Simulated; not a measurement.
Runs of the program on ZrSe. Symmetry: P-6m2, No. 187, hexagonal system. Conventional cell: a = 3.578 Å, b = 3.578 Å, c = 3.629 Å, α = 90.00°, β = 90.00°, γ = 120.00°. Zr (site symmetry -6m2) is surrounded by 6 Se at 2.75 Å. Around Se (site symmetry -6m2) lie 6 Zr at 2.75 Å. The cell comes from a database or a generator and needn't be the stable form of this composition.

```csv
task,level,k mesh,cutoff (eV),smearing,basis error allowed,mesh quality,gap on the mesh (eV),pressure (GPa)
single point,PBEsol,9 × 9 × 7,223,gaussian 0.02 eV,0.001 eV/atom,not flagged,-,-4.2
single point,PBE,9 × 9 × 7,223,fermi-dirac 0.05 eV,0.001 eV/atom,not flagged,none,0.4
single point,PBEsol,9 × 9 × 7,223,gaussian 0.05 eV,0.001 eV/atom,not flagged,none,-4.2
single point,PBE,4 × 4 × 4,195,fermi-dirac 0.02 eV,0.003 eV/atom,coarse,none,(a)
phonons,RPBE+D3(BJ),7 × 7 × 5,240,gaussian 0.05 eV,0.001 eV/atom,coarse,none,-
```

Alike in all rows: potentials or basis all-electron LAPW, scalar-relativistic; no spin polarisation; cell as given.

Question: Estimate the missing entries.

Answer: (a) 0.8.

Caveats: some runs use coarse meshes; the k mesh is thin for a metal, which can move the energy by tens of meV per atom (some runs); a metal's response needs a denser mesh (some runs); pairwise dispersion overbinds metals, which lowers pressure and volume (some runs).

A k mesh can miss the band edges, and the runs leave out spin-orbit coupling on Se, Zr.

A gap of «none» marks a metal or a gap under the smearing width.

The runs don't all hold the same shells in valence.

Wall-clock times: PBEsol single point (2 runs, 2 atoms), 20 s each; PBE single point (2 runs, 2 atoms), 5 to 42 s each; RPBE+D3(BJ) phonon run, 4.6 min. They ran on one thread of Arm Neoverse N1 or Arm Neoverse V1. Launch command: `dft run input.yaml --threads 1 --pin off --max-ram 3072MiB --backend cpu --events-out ev --progress --plain --runs-dir out`. Each time covers all that its run computed. The hosts were shared with other jobs. The program was a development build.
